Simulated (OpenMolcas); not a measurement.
# Re⁴⁺ among point charges: CASSCF and CASPT2 levels and susceptibility, part 2 of 2

How does a field of 4 point charges split the states of Re⁴⁺, and what χT follows?

OpenMolcas 26.06; ANO-RCC-VTZP, DKH2, active space 3 electrons in 5 orbitals (5d), orbitals: per spin and parity. Surroundings: 4 point charges of -1.5 e arranged as a square (D4h), 2.17 Å from the ion.

## 8. Results

What follows sums up all 2 parts.

```
                                            quantity                                                                        value
                                              method  SS-CASPT2, IPEA 0.25, imaginary shift 0.1 (closed shells correlated: 5s 5p)
                              spin-free ground state                                              4A2, 1-fold in its orbital part
first state of the same spin within the active space                                                              4E at 2980 cm⁻¹
                                        lowest level                                            2-fold E3/2, g = 0.46, 0.46, 1.68
                                          next level                                                                  2099.9 cm⁻¹
                                         χT at 300 K                                                               0.15 cm³ K/mol
                           effective moment at 300 K                                                                      1.10 μB
```

Cost by method:

```tsv
method	time of its own steps	time with the reference
A. CASSCF	9.6 s	9.6 s
B. SS-CASPT2, IPEA 0.25, imaginary shift 0.1, +5s 5p	13 s	23 s
```

Times are of one thread on a shared host.

In words: The spin-free ground state (4A2) comes to 55 % from free-ion P terms and keeps the highest spin of the shell. χT at 300 K is 0.15, against 1.88 cm³ K/mol for the spin alone, so spin-orbit coupling lowers it. The field of point charges can differ much from that of real complexes. This is an electrostatic model: the charges have no orbitals.

Cost: of two timed runs behind this, the shorter took 9.6 s of wall time and the longer 13 s, on one thread of Intel Xeon 6975P-C (Granite Rapids). Launch command: `OMP_NUM_THREADS=1 MOLCAS_MEM=1689 MOLCAS_PROJECT=a pymolcas a.inp > a.log`. The machines were shared with other jobs, which can slow a run.
